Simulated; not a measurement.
# CaAg2Ge2: element swaps in one structure, part 3 of 4

The structure type of CaAg2Ge2 is kept and its elements are changed: Ca → Sn. Wanted are volume, gap and formation energy of each.

DFT PBEsol, scalar-relativistic, plane waves, PAW. The steps go on from the part before.

**6. Rough relaxation on the coarse mesh (Ag2SnGe2)**

input.yaml reads:

```yaml
crystal:
  lattice:
    - [-2.0693466799, 2.0693466799, 5.1907008844]
    - [2.0693466799, -2.0693466799, 5.1907008844]
    - [2.0693466799, 2.0693466799, -5.1907008844]
  atoms:
    - { symbol: Sn, position: [0.0, 0.0, 0.0] }
    - { symbol: Ag, position: [0.75, 0.25, 0.5] }
    - { symbol: Ag, position: [0.25, 0.75, 0.5] }
    - { symbol: Ge, position: [0.3884394638, 0.3884394638, 0.0] }
    - { symbol: Ge, position: [0.6115605362, 0.6115605362, 0.0] }
basis:
  ecutwfc: 420
kpoints:
  mp_grid: { grid: [6, 6, 6] }
hamiltonian:
  xc: pbesol
scf:
  occupations: { method: gaussian, width: 0.1 }
output:
  forces: true
  stress: true
  eigenvalues: true
relax:
  adjacent_minimum: "off"
  f_tol: 0.05
  max_steps: 60
  cell: { stress_tol: 0.5 }
```

Launch:

```bash
$ dft run input.yaml --threads 1 --pin off --max-ram 2560MiB --backend cpu --events-out ev --progress --plain --runs-dir out
```

The program printed:

```text
Warning: RAYON_NUM_THREADS=1 ignored (pool sized by the plan → 1); use --threads N
basis.fft_grid_basis auto: the FFT boxes are laid along the combinations [[1, 0, 1], [0, 1, 1], [0, 0, 1]] of the cell's own vectors, 4.139, 4.139 and 5.959 Å long. The dense box has 30×30×40 points. Along the cell's own vectors, as sized, it would have 40×40×40, 1.78 times as many. Of the 16 symmetry operations that the crystal satisfies within crystal.symmetry.tolerance (time reversal apart; of a slab, those that keep its plane) the dense box along the cell's own vectors carries 16, and the one as laid loses 12 of those. basis.fft_grid_basis: typed keeps the cell's own vectors: state it where this run's energies or levels are differenced outside the engine with another run's, or held beside a run that keeps those vectors.
Engine: dft, x86_64-unknown-linux-gnu
Pseudopotentials: kind: paw
Pseudopotential: Sn, paw, valence charge 14, recommended cutoff 420 eV (normal), Sn.paw
Pseudopotential: Ag, paw, valence charge 19, recommended cutoff 420 eV (normal), Ag.paw
Pseudopotential: Ge, paw, valence charge 14, recommended cutoff 420 eV (normal), Ge.paw
Functional definition: PBEsol
  exchange = pbesol_x
  correlation = pbesol_c
Crystal: 5 atoms, lattice volume = 88.910 Å³
Basis set: ecut = 420 eV, 1693 PW (Γ), FFT grids on a1+a3, a2+a3, a3, exchange–correlation on 60×60×80 points (8 copies of the dense FFT grid, shifted against one another)
Bands: 48, of which v1, the nominal top of the filled ones, is band 40 counted from 1 (39 counted from 0)
Symmetry: 16 space group operations
Space group: I4/mmm (ITA 139), of the structure as read, at distance tolerance 4.5e-5 Å
k-points: 30 of 216
Non-local potential: Sn, projectors of the file, l = 0: 2, l = 1: 2, l = 2: 2, l = 3: 2
Non-local potential: Ag, projectors of the file, l = 0: 3, l = 1: 2, l = 2: 2, l = 3: 1
Non-local potential: Ge, projectors of the file, l = 0: 2, l = 1: 2, l = 2: 3, l = 3: 1
PAW form: soft (Blöchl's): semilocal exchange-correlation on the pseudo side does not see the compensation charge
PAW frozen core: Sn, regenerated for the run's functional, and the local potential with it (the file was generated under x = pbe(κ = 0.804, μ = 0.2195149727645171), c = pbe(β = 0.06672455060314922))
PAW frozen core: Ag, regenerated for the run's functional, and the local potential with it (the file was generated under x = pbe(κ = 0.804, μ = 0.2195149727645171), c = pbe(β = 0.06672455060314922))
PAW frozen core: Ge, regenerated for the run's functional, and the local potential with it (the file was generated under x = pbe(κ = 0.804, μ = 0.2195149727645171), c = pbe(β = 0.06672455060314922))
PAW one-centre angular grid: Sn, 590 points (default); XC on 64 Gauss nodes
PAW one-centre angular grid: Ag, 590 points (default); XC on 64 Gauss nodes
PAW one-centre angular grid: Ge, 590 points (default); XC on 64 Gauss nodes
Initial density: superposition of atomic densities (neutral atoms: chi_scale 0, normalization atom), corrected by the library's trained network
Initial wavefunctions: pseudopotential atomic-orbital guess
Functional: x = pbesol(κ = 0.804, μ = 0.12345679012345678), c = pbesol(β = 0.046)
SCF iter   1: F=—  HF=-29499.963768 eV  |F-HF|=—  |Δ(HF+E_count)|=         —  Δρ=6.57e-3  dr2=3.44e-2  ethr=1.77e-3  ⟨swp⟩=6.6  Hψ=5050  notcnv=0  defer=5
preconditioner: auto → Kerker (q_TF=auto, 2.681 Å⁻¹)  [metal: Δε(μ)=0.025 eV  Ē_g=18.099 eV  σ=0.100 eV  W_gap=0.14  n_scr=32 (ndim 8)  ℏωp=31.5 eV  f_vac=0.000  D(μ)=1.57/eV (n_scr^D=10)]
SCF iter   2: F=—  HF=-29499.954000 eV  |F-HF|=—  |Δ(HF+E_count)|=   9.77e-3  Δρ=1.89e-3  dr2=2.61e-3  ethr=4.30e-5  ⟨swp⟩=2.9  Hψ=3139  notcnv=0  defer=7
SCF iter   3: F=—  HF=-29499.953480 eV  |F-HF|=—  |Δ(HF+E_count)|=   5.20e-4  Δρ=8.87e-4  dr2=6.95e-4  ethr=3.26e-6  ⟨swp⟩=2.2  Hψ=1739  notcnv=0  defer=7
SCF iter   4: F=—  HF=-29499.953376 eV  |F-HF|=—  |Δ(HF+E_count)|=   1.05e-4  Δρ=1.84e-4  dr2=4.64e-5  ethr=8.69e-7  ⟨swp⟩=2.0  Hψ=2333  notcnv=0  defer=7
SCF iter   5: F=—  HF=-29499.953354 eV  |F-HF|=—  |Δ(HF+E_count)|=   2.20e-5  Δρ=9.67e-5  dr2=1.56e-5  ethr=5.80e-8  ⟨swp⟩=2.0  Hψ=2311  notcnv=0  defer=7
SCF iter   6: F=—  HF=-29499.953350 eV  |F-HF|=—  |Δ(HF+E_count)|=   3.38e-6  Δρ=3.16e-5  dr2=1.04e-6  ethr=1.95e-8  ⟨swp⟩=2.0  Hψ=2333  notcnv=0  defer=7
SCF iter   7: F=-29499.953350 eV  HF=-29499.953350 eV  |F-HF|=3.20e-8  |Δ(HF+E_count)|=   1.78e-7  Δρ=6.20e-6  dr2=6.06e-8  ethr=1.25e-10  ⟨swp⟩=7.1  Hψ=6569  notcnv=0
SCF 1 converged in 7 iterations: F = -29499.953350 eV  dr2 = 6.06e-8
relax step   1: F+E_penalty+E_count = -29499.95335007 eV  Δ(F+E_penalty+E_count) = +0.000e0 eV  max|allowed force component| = 3.000e-1 eV/Å  Δτ_max = 0.0000 Å  P = +14.522 GPa  Ω = 88.910 Å³  (7 SCF iters, dr2 threshold 1.00e-7 eV, accepted)
Crystal: 5 atoms, lattice volume = 102.427 Å³
Basis set: ecut = 420 eV, 1987 PW (Γ), FFT grids on a1+a3, a2+a3, a3, exchange–correlation on 60×60×80 points (8 copies of the dense FFT grid, shifted against one another)
Initial density: handed on by an earlier stage of this run
Initial wavefunctions: those handed on with the density
iter 1 solved again at ethr=5.64e-4 eV; its pass at ethr=3.10e-3 eV (dr2=4.51e-1 eV) is discarded
SCF iter   1: F=—  HF=-29500.550086 eV  |F-HF|=—  |Δ(HF+E_count)|=         —  Δρ=1.54e-2  dr2=4.52e-1  ethr=5.64e-4  ⟨swp⟩=1.4  Hψ=7566  notcnv=0
preconditioner: auto → Kerker (q_TF=auto, 2.618 Å⁻¹)  [metal: Δε(μ)=0.071 eV  Ē_g=17.474 eV  σ=0.100 eV  W_gap=0.35  n_scr=32 (ndim 8)  ℏωp=29.4 eV  f_vac=0.000  D(μ)=2.29/eV (n_scr^D=10)]
SCF iter   2: F=—  HF=-29500.462099 eV  |F-HF|=—  |Δ(HF+E_count)|=   8.80e-2  Δρ=5.86e-3  dr2=7.66e-2  ethr=5.64e-4  ⟨swp⟩=2.0  Hψ=2089  notcnv=0
SCF iter   3: F=—  HF=-29500.446028 eV  |F-HF|=—  |Δ(HF+E_count)|=   1.61e-2  Δρ=2.79e-3  dr2=1.77e-2  ethr=9.57e-5  ⟨swp⟩=1.0  Hψ=1680  notcnv=0
SCF iter   4: F=—  HF=-29500.441970 eV  |F-HF|=—  |Δ(HF+E_count)|=   4.06e-3  Δρ=6.00e-4  dr2=6.40e-4  ethr=2.21e-5  ⟨swp⟩=2.2  Hψ=1866  notcnv=0
SCF iter   5: F=—  HF=-29500.441782 eV  |F-HF|=—  |Δ(HF+E_count)|=   1.88e-4  Δρ=2.94e-4  dr2=1.88e-4  ethr=8.00e-7  ⟨swp⟩=2.0  Hψ=2278  notcnv=0
SCF iter   6: F=—  HF=-29500.441740 eV  |F-HF|=—  |Δ(HF+E_count)|=   4.22e-5  Δρ=1.41e-4  dr2=3.89e-5  ethr=2.36e-7  ⟨swp⟩=2.0  Hψ=2333  notcnv=0
SCF iter   7: F=—  HF=-29500.441734 eV  |F-HF|=—  |Δ(HF+E_count)|=   5.77e-6  Δρ=4.43e-5  dr2=2.48e-6  ethr=4.86e-8  ⟨swp⟩=2.0  Hψ=1742  notcnv=0
SCF iter   8: F=-29500.441734 eV  HF=-29500.441734 eV  |F-HF|=3.04e-8  |Δ(HF+E_count)|=   4.06e-7  Δρ=1.00e-5  dr2=1.25e-7  ethr=6.25e-10  ⟨swp⟩=8.9  Hψ=5920  notcnv=0
SCF 2 converged in 8 iterations: F = -29500.441734 eV  dr2 = 1.25e-7
relax step   2: F+E_penalty+E_count = -29500.44173356 eV  Δ(F+E_penalty+E_count) = -4.884e-1 eV  max|allowed force component| = 2.173e-1 eV/Å  Δτ_max = 0.0106 Å  P = -0.814 GPa  Ω = 102.427 Å³  energy of the carried Pulay correction = -3.909e-3 eV  (8 SCF iters, dr2 threshold 5.00e-7 eV, accepted)
Crystal: 5 atoms, lattice volume = 101.362 Å³
Basis set: ecut = 420 eV, 2003 PW (Γ), FFT grids on a1+a3, a2+a3, a3, exchange–correlation on 60×60×80 points (8 copies of the dense FFT grid, shifted against one another)
iter 1 solved again at ethr=1.90e-6 eV; its pass at ethr=3.10e-3 eV (dr2=1.52e-3 eV) is discarded
SCF iter   1: F=—  HF=-29500.471231 eV  |F-HF|=—  |Δ(HF+E_count)|=         —  Δρ=1.14e-3  dr2=1.51e-3  ethr=1.90e-6  ⟨swp⟩=1.5  Hψ=7379  notcnv=0
preconditioner: auto → Kerker (q_TF=auto, 2.623 Å⁻¹)  [metal: Δε(μ)=0.097 eV  Ē_g=17.430 eV  σ=0.100 eV  W_gap=0.46  n_scr=32 (ndim 8)  ℏωp=29.5 eV  f_vac=0.000  D(μ)=1.64/eV (n_scr^D=10)]
SCF iter   2: F=—  HF=-29500.470954 eV  |F-HF|=—  |Δ(HF+E_count)|=   2.78e-4  Δρ=6.07e-4  dr2=4.00e-4  ethr=1.89e-6  ⟨swp⟩=2.0  Hψ=1586  notcnv=0
SCF iter   3: F=—  HF=-29500.470859 eV  |F-HF|=—  |Δ(HF+E_count)|=   9.41e-5  Δρ=1.89e-4  dr2=6.02e-5  ethr=5.00e-7  ⟨swp⟩=1.9  Hψ=1704  notcnv=0
SCF iter   4: F=—  HF=-29500.470846 eV  |F-HF|=—  |Δ(HF+E_count)|=   1.38e-5  Δρ=4.39e-5  dr2=3.02e-6  ethr=7.52e-8  ⟨swp⟩=2.0  Hψ=1930  notcnv=0
SCF iter   5: F=—  HF=-29500.470845 eV  |F-HF|=—  |Δ(HF+E_count)|=   3.03e-7  Δρ=1.78e-5  dr2=4.88e-7  ethr=6.25e-10  ⟨swp⟩=6.9  Hψ=6111  notcnv=0
SCF iter   6: F=-29500.470845 eV  HF=-29500.470845 eV  |F-HF|=1.05e-7  |Δ(HF+E_count)|=   3.64e-7  Δρ=6.74e-6  dr2=1.31e-7  ethr=6.10e-10  ⟨swp⟩=4.8  Hψ=5027  notcnv=0
SCF 3 converged in 6 iterations: F = -29500.470845 eV  dr2 = 1.31e-7
relax step   3: F+E_penalty+E_count = -29500.47084487 eV  Δ(F+E_penalty+E_count) = -2.911e-2 eV  max|allowed force component| = 6.695e-2 eV/Å  Δτ_max = 0.0058 Å  P = -0.147 GPa  Ω = 101.362 Å³  energy of the carried Pulay correction = -3.621e-3 eV  (6 SCF iters, dr2 threshold 5.00e-7 eV, accepted)
Crystal: 5 atoms, lattice volume = 99.442 Å³
Basis set: ecut = 420 eV, 1935 PW (Γ), FFT grids on a1+a3, a2+a3, a3, exchange–correlation on 60×60×80 points (8 copies of the dense FFT grid, shifted against one another)
iter 1 solved again at ethr=8.39e-6 eV; its pass at ethr=3.10e-3 eV (dr2=6.71e-3 eV) is discarded
SCF iter   1: F=—  HF=-29500.479488 eV  |F-HF|=—  |Δ(HF+E_count)|=         —  Δρ=2.71e-3  dr2=6.60e-3  ethr=8.39e-6  ⟨swp⟩=2.0  Hψ=7145  notcnv=0
preconditioner: auto → Kerker (q_TF=auto, 2.631 Å⁻¹)  [metal: Δε(μ)=0.045 eV  Ē_g=17.488 eV  σ=0.100 eV  W_gap=0.25  n_scr=32 (ndim 8)  ℏωp=29.8 eV  f_vac=0.000  D(μ)=2.21/eV (n_scr^D=10)]
SCF iter   2: F=—  HF=-29500.478624 eV  |F-HF|=—  |Δ(HF+E_count)|=   8.63e-4  Δρ=1.65e-3  dr2=2.89e-3  ethr=8.25e-6  ⟨swp⟩=1.0  Hψ=1440  notcnv=0
SCF iter   3: F=—  HF=-29500.477940 eV  |F-HF|=—  |Δ(HF+E_count)|=   6.85e-4  Δρ=2.50e-4  dr2=1.43e-4  ethr=3.61e-6  ⟨swp⟩=2.0  Hψ=1942  notcnv=0
SCF iter   4: F=—  HF=-29500.477922 eV  |F-HF|=—  |Δ(HF+E_count)|=   1.76e-5  Δρ=1.23e-4  dr2=2.21e-5  ethr=1.78e-7  ⟨swp⟩=2.0  Hψ=1753  notcnv=0
SCF iter   5: F=—  HF=-29500.477918 eV  |F-HF|=—  |Δ(HF+E_count)|=   3.48e-6  Δρ=2.54e-5  dr2=1.75e-6  ethr=2.76e-8  ⟨swp⟩=2.1  Hψ=1886  notcnv=0
SCF iter   6: F=-29500.477918 eV  HF=-29500.477918 eV  |F-HF|=1.16e-7  |Δ(HF+E_count)|=   2.70e-7  Δρ=9.30e-6  dr2=9.68e-8  ethr=6.25e-10  ⟨swp⟩=6.3  Hψ=5934  notcnv=0
SCF 4 converged in 6 iterations: F = -29500.477918 eV  dr2 = 9.68e-8
relax step   4: F+E_penalty+E_count = -29500.47791803 eV  Δ(F+E_penalty+E_count) = -7.073e-3 eV  max|allowed force component| = 4.646e-2 eV/Å  Δτ_max = 0.0327 Å  P = +0.725 GPa  Ω = 99.442 Å³  energy of the carried Pulay correction = -3.093e-3 eV  (6 SCF iters, dr2 threshold 5.00e-7 eV, accepted)
Crystal: 5 atoms, lattice volume = 100.725 Å³
Basis set: ecut = 420 eV, 1967 PW (Γ), FFT grids on a1+a3, a2+a3, a3, exchange–correlation on 60×60×80 points (8 copies of the dense FFT grid, shifted against one another)
iter 1 solved again at ethr=2.04e-6 eV; its pass at ethr=3.10e-3 eV (dr2=1.63e-3 eV) is discarded
SCF iter   1: F=—  HF=-29500.488996 eV  |F-HF|=—  |Δ(HF+E_count)|=         —  Δρ=1.15e-3  dr2=1.64e-3  ethr=2.04e-6  ⟨swp⟩=1.4  Hψ=7250  notcnv=0
preconditioner: auto → Kerker (q_TF=auto, 2.626 Å⁻¹)  [metal: Δε(μ)=0.028 eV  Ē_g=17.452 eV  σ=0.100 eV  W_gap=0.15  n_scr=32 (ndim 8)  ℏωp=29.6 eV  f_vac=0.000  D(μ)=2.17/eV (n_scr^D=10)]
SCF iter   2: F=—  HF=-29500.488768 eV  |F-HF|=—  |Δ(HF+E_count)|=   2.29e-4  Δρ=6.64e-4  dr2=5.61e-4  ethr=2.04e-6  ⟨swp⟩=1.1  Hψ=1442  notcnv=0
SCF iter   3: F=—  HF=-29500.488675 eV  |F-HF|=—  |Δ(HF+E_count)|=   9.31e-5  Δρ=1.87e-4  dr2=9.20e-5  ethr=7.02e-7  ⟨swp⟩=1.5  Hψ=1464  notcnv=0
SCF iter   4: F=—  HF=-29500.488665 eV  |F-HF|=—  |Δ(HF+E_count)|=   9.87e-6  Δρ=5.97e-5  dr2=5.02e-6  ethr=1.15e-7  ⟨swp⟩=2.0  Hψ=1745  notcnv=0
SCF iter   5: F=—  HF=-29500.488664 eV  |F-HF|=—  |Δ(HF+E_count)|=   7.62e-7  Δρ=1.58e-5  dr2=5.34e-7  ethr=6.27e-9  ⟨swp⟩=2.0  Hψ=1880  notcnv=0
SCF iter   6: F=-29500.488664 eV  HF=-29500.488664 eV  |F-HF|=1.91e-8  |Δ(HF+E_count)|=   9.32e-8  Δρ=4.55e-6  dr2=3.11e-8  ethr=6.25e-10  ⟨swp⟩=5.1  Hψ=5176  notcnv=0
SCF 5 converged in 6 iterations: F = -29500.488664 eV  dr2 = 3.11e-8
relax step   5: F+E_penalty+E_count = -29500.48866379 eV  Δ(F+E_penalty+E_count) = -1.075e-2 eV  max|allowed force component| = 3.910e-3 eV/Å  Δτ_max = 0.0144 Å  P = -0.037 GPa  Ω = 100.725 Å³  energy of the carried Pulay correction = -3.447e-3 eV  (6 SCF iters, dr2 threshold 5.00e-7 eV, accepted)
Basis set: ecut = 420 eV, 1967 PW (Γ), FFT grids on a1+a3, a2+a3, a3, exchange–correlation on 60×60×90 points (8 copies of the dense FFT grid, shifted against one another)
Initial wavefunctions: pseudopotential atomic-orbital guess (no wavefunctions were taken with the density)
iter 1 solved again at ethr=1.81e-7 eV; its pass at ethr=3.10e-3 eV (dr2=1.45e-4 eV) is discarded
SCF iter   1: F=—  HF=-29500.489843 eV  |F-HF|=—  |Δ(HF+E_count)|=         —  Δρ=2.16e-3  dr2=1.10e-4  ethr=1.81e-7  ⟨swp⟩=3.0  Hψ=8367  notcnv=0
preconditioner: auto → Kerker (q_TF=auto, 2.626 Å⁻¹)  [metal: Δε(μ)=0.029 eV  Ē_g=17.445 eV  σ=0.100 eV  W_gap=0.16  n_scr=32 (ndim 8)  ℏωp=29.6 eV  f_vac=0.000  D(μ)=2.17/eV (n_scr^D=10)]
SCF iter   2: F=—  HF=-29500.493216 eV  |F-HF|=—  |Δ(HF+E_count)|=   3.37e-3  Δρ=1.10e-3  dr2=2.86e-5  ethr=1.37e-7  ⟨swp⟩=2.0  Hψ=1625  notcnv=0
SCF iter   3: F=—  HF=-29500.494274 eV  |F-HF|=—  |Δ(HF+E_count)|=   1.06e-3  Δρ=6.13e-5  dr2=3.49e-7  ethr=3.57e-8  ⟨swp⟩=2.1  Hψ=1852  notcnv=0
SCF iter   4: F=—  HF=-29500.494271 eV  |F-HF|=—  |Δ(HF+E_count)|=   2.36e-6  Δρ=5.85e-6  dr2=2.62e-8  ethr=4.36e-10  ⟨swp⟩=2.0  Hψ=2402  notcnv=0
SCF iter   5: F=—  HF=-29500.494271 eV  |F-HF|=—  |Δ(HF+E_count)|=   2.07e-9  Δρ=2.27e-6  dr2=6.29e-9  ethr=6.25e-12  ⟨swp⟩=5.2  Hψ=4948  notcnv=0
SCF iter   6: F=-29500.494271 eV  HF=-29500.494271 eV  |F-HF|=5.64e-10  |Δ(HF+E_count)|=   1.04e-9  Δρ=8.83e-7  dr2=1.25e-9  ethr=6.25e-12  ⟨swp⟩=4.0  Hψ=4213  notcnv=0
SCF 6 converged in 6 iterations: F = -29500.494271 eV  dr2 = 1.25e-9
relax step   6: F+E_penalty+E_count = -29500.49427148 eV  Δ(F+E_penalty+E_count) = -5.608e-3 eV  max|allowed force component| = 5.768e-3 eV/Å  Δτ_max = 0.0000 Å  P = +0.040 GPa  Ω = 100.725 Å³  stress off target by 4.79e-2 GPa  SCF on the basis re-selected at this cell (its energy is not comparable with the rows above)  (6 SCF iters)
basis re-selected at this cell: Δ(F+E_penalty+E_count) = -5.608e-3 eV, ΔP = +0.077 GPa vs the last step (what re-selecting the basis moved, of the pressure what is left beyond the Pulay correction that the steps carried, after the strain that the cell walked since its last selection, with what the two solves' SCF thresholds leave and, on support functions, any second-order correction that the steps lacked; it is no measure of the basis error at this ecutwfc). The dense FFT grid was sized anew with the basis: this SCF ran on 30×30×45 points, the steps before it on 30×30×40, so part of this shift can come from that change (see relax.cell in the input reference). This SCF's stress stands 4.79e-2 GPa from its target on what of the cell is left free (relax.cell.stress_tol is 5.00e-1 GPa) and its largest allowed force component is 5.77e-3 eV/Å (relax.f_tol is 5.00e-2 eV/Å): within both
SCF converged after 6 iterations
Free energy (F): -29500.494271 eV
Harris-Foulkes:  -29500.494271 eV  (|F-HF|=5.64e-10)
Internal energy: -29500.483440 eV  (E = F + TS)
E sigma→0 (E₀):  -29500.488856 eV
Entropy (-TS):   -0.010831 eV (-2.166 meV/atom)
Fermi energy:    12.750378 eV
--- Per-component energies (eV) ---
  E_band       = -889.819764
  E_kinetic    = 1462.830045
  E_local      = -10816.860649  (includes V_loc(G=0)·N_el)
  E_nonlocal   = 970.807212
  E_hartree    = 4991.186131
  E_xc         = -897.907749
  E_vxc        = -696.492075  (∫ρ·V_xc dr)
  E_paw        = -15685.995146  (= ΣΔE_a)
  E_vpaw       = -1792.479565  (= ΣTr[D̂ρ^β])
  E_aug_tail   = 0.001093  (compensation charges beyond the density's cutoff)
  E_ewald      = -9527.310568
  E_core_change = 2.766190  (= ΣΔE_core)
  E_smearing   = -0.010831  (= −TS)
  E_closure    = -0.000000  (closes the sum)
  Σ components = -29500.494271   (vs F -29500.494271, Δ=0.00e0)
--- Forces (eV/Å), atoms counted from 1 ---
  atom   1  Sn     0.00000000     0.00000000     0.00000000
  atom   2  Ag    -0.00000000    -0.00000000     0.00000000
  atom   3  Ag     0.00000000     0.00000000     0.00000000
  atom   4  Ge     0.00000000     0.00000000     0.00576841
  atom   5  Ge     0.00000000     0.00000000    -0.00576841
  max |Σ_I F_I| component: 6.94e-18 eV/Å
--- Stress (GPa, compression-positive) ---
        0.047862      -0.000000       0.000000
       -0.000000       0.047862       0.000000
        0.000000       0.000000       0.023415
  P = ⅓ Tr σ = 0.0397 GPa (0.397 kbar)
--- Band table (eV; the first three rows and the last of 30) ---
  k-point 0: bands = ["-79.5915", "-79.5839", "-43.1191", "-43.1191", "-43.0912", "-43.0803", "-43.0623", "-43.0623", "-11.8762", "-11.8056", "-11.8056", "-11.7752", "-11.7689", "-11.7654", "-11.7556", "-11.7196", "-11.7196", "-11.6556", "-8.6737", "-8.6597", "-8.6597", "-8.6524", "-8.6459", "1.1938", "4.4570", "6.0386", "6.8179", "6.9724", "6.9724", "7.3434", "8.2158", "8.2158", "8.2671", "8.3313", "8.7328", "8.9968", "9.3536", "12.0079", "12.0079", "12.6161", "12.6161", "14.1545", "15.6588", "16.7892", "17.7687", "17.7687", "18.6128", "19.0004"]
  k-point 1: bands = ["-79.5905", "-79.5849", "-43.1205", "-43.1037", "-43.0898", "-43.0816", "-43.0780", "-43.0611", "-11.8757", "-11.8067", "-11.8057", "-11.7740", "-11.7688", "-11.7643", "-11.7564", "-11.7200", "-11.7194", "-11.6550", "-8.6707", "-8.6610", "-8.6606", "-8.6499", "-8.6465", "1.5923", "4.5600", "5.9400", "6.6246", "7.1143", "7.1708", "7.3325", "8.1825", "8.2515", "8.3001", "8.5402", "8.5780", "8.7200", "8.9137", "10.8262", "11.0156", "11.9090", "13.7564", "14.6062", "16.2758", "17.5369", "17.9877", "18.0967", "18.2778", "18.6404"]
  k-point 2: bands = ["-79.5886", "-79.5867", "-43.1235", "-43.1093", "-43.0870", "-43.0843", "-43.0729", "-43.0586", "-11.8747", "-11.8079", "-11.8059", "-11.7719", "-11.7692", "-11.7618", "-11.7575", "-11.7210", "-11.7192", "-11.6537", "-8.6654", "-8.6637", "-8.6630", "-8.6594", "-8.6342", "2.5682", "4.7115", "5.3506", "6.9062", "7.4051", "7.4918", "7.6291", "7.7934", "7.9989", "8.0471", "8.2253", "8.4056", "8.9584", "9.3937", "9.4095", "10.3602", "11.0813", "11.3570", "15.3103", "16.0211", "16.7570", "17.8482", "18.0262", "19.5394", "20.2289"]
  k-point 29: bands = ["-79.5915", "-79.5839", "-43.1190", "-43.1190", "-43.0912", "-43.0803", "-43.0623", "-43.0623", "-11.8763", "-11.8057", "-11.8057", "-11.7770", "-11.7679", "-11.7637", "-11.7566", "-11.7195", "-11.7195", "-11.6555", "-8.6736", "-8.6599", "-8.6599", "-8.6525", "-8.6459", "1.7264", "3.2121", "5.7403", "6.8182", "7.1493", "7.1493", "7.1834", "8.1740", "8.1740", "8.2876", "8.7329", "8.9000", "9.3536", "10.5019", "10.5019", "12.1179", "13.2882", "14.5374", "15.4599", "15.9060", "15.9060", "16.4370", "16.4370", "18.3159", "18.9091"]
--- Relaxed structure (5 steps of the walk, 5 accepted, 1 SCFs on fresh bases) ---
  F+E_penalty+E_count = -29500.49427148 eV   max|allowed force component| = 5.768e-3 eV/Å   (the final SCF, on the basis selected at the relaxed cell)
  cell:  # Å, volume = 100.7253 Å³
    - [-2.101748653458169, 2.101748653458169, 5.700555228347055]
    - [2.101748653458169, -2.101748653458169, 5.700555228347055]
    - [2.101748653458169, 2.101748653458169, -5.700555228347055]
  atoms:
    - { symbol: Sn, position: [1.0025949373370441e-19, 1.0025949373370254e-19, -4.7331641278674724e-33] }
    - { symbol: Ag, position: [0.7499999999999997, 0.25, 0.4999999999999998] }
    - { symbol: Ag, position: [0.25, 0.7499999999999997, 0.4999999999999998] }
    - { symbol: Ge, position: [0.3917831756767283, 0.3917831756767283, -5.0477670616212215e-33] }
    - { symbol: Ge, position: [0.6082168243232716, 0.6082168243232716, -4.570573192904874e-33] }
```

Wall time 49 s (1 thread of Intel Xeon Platinum 8259CL at 2.50GHz (Skylake/Cascade Lake), shared host); peak memory 0.52 GiB.

Relaxation path:

| step | E - E(step 1) (eV/cell) | largest force component (eV/Å) | pressure (GPa) | volume (Å³) |
| --- | --- | --- | --- | --- |
| 1 | 0.0000 | 0.3000 | 14.52 | 88.91 |
| 2 | -0.4884 | 0.2173 | -0.81 | 102.43 |
| 3 | -0.5175 | 0.0670 | -0.15 | 101.36 |
| 4 | -0.5246 | 0.0465 | 0.73 | 99.44 |
| 5 | -0.5353 | 0.0039 | -0.04 | 100.73 |
| 6 | -0.5409 | 0.0058 | 0.04 | 100.73 |

Step 1 is the start. Step 6 repeats the geometry before it on a plane-wave basis chosen anew for that cell, so its energy need not be comparable with the rows above.

Lengths and angles in the start's conventional setting:

|  | before | after | change |
| --- | --- | --- | --- |
| a (Å) | 4.139 | 4.203 | +1.6 % |
| b (Å) | 4.139 | 4.203 | +1.6 % |
| c (Å) | 10.381 | 11.401 | +9.8 % |
| volume (Å³/atom) | 17.78 | 20.15 | +13.3 % |
| shortest distance (Å) | 2.316 | 2.468 | +6.5 % |
| space group (0.01 Å) | I4/mmm | I4/mmm | same |

The run keeps the 16 symmetry operations of the start, so it could not have lowered the symmetry.

(Part 3 of 4 ends here.)
